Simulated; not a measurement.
Debugging a check of PAW against all-electron LAPW of Pt3Pb, space group Pm-3m (unnamed code's Python interface).

Run as a notebook:

In [1]:
```python
import dft as az
import numpy as np
```

In [2]:
```python
def count_gap(report):
    # lowest empty less highest filled band, counting bands; zero where they overlap
    return max(report.get("gap_by_band_count_ev") or 0.0, 0.0)

system = (
    az.Lattice.cubic(4.058)
    .space_group(221)
    .atom("Pt", (0.0, 0.5, 0.5))
    .atom("Pb", (0.0, 0.0, 0.0))
)
```

In [3]:
```python
setup = (
    system.calculation()
    .kpoints(6)  # the mesh must be finer for metals
    .functional("pbesol")
    .occupations("methfessel_paxton", width=0.05)  # smearing steadies the SCF of a metal
    .correlation("mp2")  # correlation on top of the mean field
    .stress()  # GPa
    .forces()  # minus the gradient of the free energy
    .band_table()  # levels at the mesh points
)
variants = {
    "PAW": setup.pseudopotentials("paw"),
    "LAPW": setup.pseudopotentials("all_electron", lapw=True),
}
# totals differ by the cores that each treatment holds, so compare what does not depend on them
rows = []
for label, variant in variants.items():
    summary = variant.run().report
    levels = np.array(summary["eigenvalues_ev"][0]) - summary["fermi_energy_ev"]
    print(label, "levels at the first k-point near E_F:", np.round(levels[np.abs(levels) < 5], 3))
    rows.append((label, summary["n_electrons"], np.trace(summary["stress_gpa"]) / 3, count_gap(summary)))
print("     treatment  electrons in bands           P GPa  gap by band count eV")
for row in rows:
    print(f"{str(row[0]):>14s}  {row[1]:18.1f}  {row[2]:14.3f}  {row[3]:20.3f}")
```
```text
Traceback (most recent call last):
  File "<cell 3>", line 18, in <module>
    summary = variant.run().report
              ~~~~~~~~~~~^^
  ...
dft.RefusalError: invalid value for `correlation`: it needs basis.gaussian or hamiltonian.integrals
```

What is wrong, and how is it mended?

The fault: a wavefunction method is asked of a plane-wave crystal. The change:

```diff
--- before
+++ after
@@
     .occupations("methfessel_paxton", width=0.05)  # smearing steadies the SCF of a metal
-    .correlation("mp2")  # correlation on top of the mean field
     .stress()  # GPa
```

The cells in order, each with its output:

(earlier cells as before)

In [3]:
```python
setup = (
    system.calculation()
    .kpoints(6)  # the mesh must be finer for metals
    .functional("pbesol")
    .occupations("methfessel_paxton", width=0.05)  # smearing steadies the SCF of a metal
    .stress()  # GPa
    .forces()  # minus the gradient of the free energy
    .band_table()  # levels at the mesh points
)
variants = {
    "PAW": setup.pseudopotentials("paw"),
    "LAPW": setup.pseudopotentials("all_electron", lapw=True),
}
# totals differ by the cores that each treatment holds, so compare what does not depend on them
rows = []
for label, variant in variants.items():
    summary = variant.run().report
    levels = np.array(summary["eigenvalues_ev"][0]) - summary["fermi_energy_ev"]
    print(label, "levels at the first k-point near E_F:", np.round(levels[np.abs(levels) < 5], 3))
    rows.append((label, summary["n_electrons"], np.trace(summary["stress_gpa"]) / 3, count_gap(summary)))
print("     treatment  electrons in bands           P GPa  gap by band count eV")
for row in rows:
    print(f"{str(row[0]):>14s}  {row[1]:18.1f}  {row[2]:14.3f}  {row[3]:20.3f}")
```
```text
DeckWarning: basis.ecutwfc = 420 eV, auto-derived from the records' recommended cutoffs: set by Pt (normal level)
PAW levels at the first k-point near E_F: [-2.42  -2.42  -2.42  -1.236 -1.236 -1.095 -1.095 -1.095 -0.468  0.033
  0.033  0.033  1.521]
LAPW levels at the first k-point near E_F: [-2.419 -2.419 -2.419 -1.238 -1.238 -1.097 -1.097 -1.097 -0.467  0.033
  0.033  0.033  1.523]
     treatment  electrons in bands           P GPa  gap by band count eV
           PAW                68.0           1.571                 0.000
          LAPW               172.0           1.567                 0.000
```

Spin is left out of this run. The mesh is modest for a metal, so energies can be off by several to tens of meV an atom and pressures by half a GPa or more; differences at equal mesh fare better. A gap by band count of zero or less means overlapping bands, a metal. The structure is a deposited one; some such entries were measured under pressure or heat, so a shift against it needn't be the functional's error alone. Gaps and levels are Kohn-Sham values on a finite set of k-points, without spin-orbit coupling. Warnings are shown shortened and without file and line. Pressure is positive in compression; the treatments may keep other shells as core, so totals and counts of electrons can differ. Hardware and time: 66 s on 1 thread of Arm Neoverse V2, with other jobs on the host, peak memory 0.81 GiB.
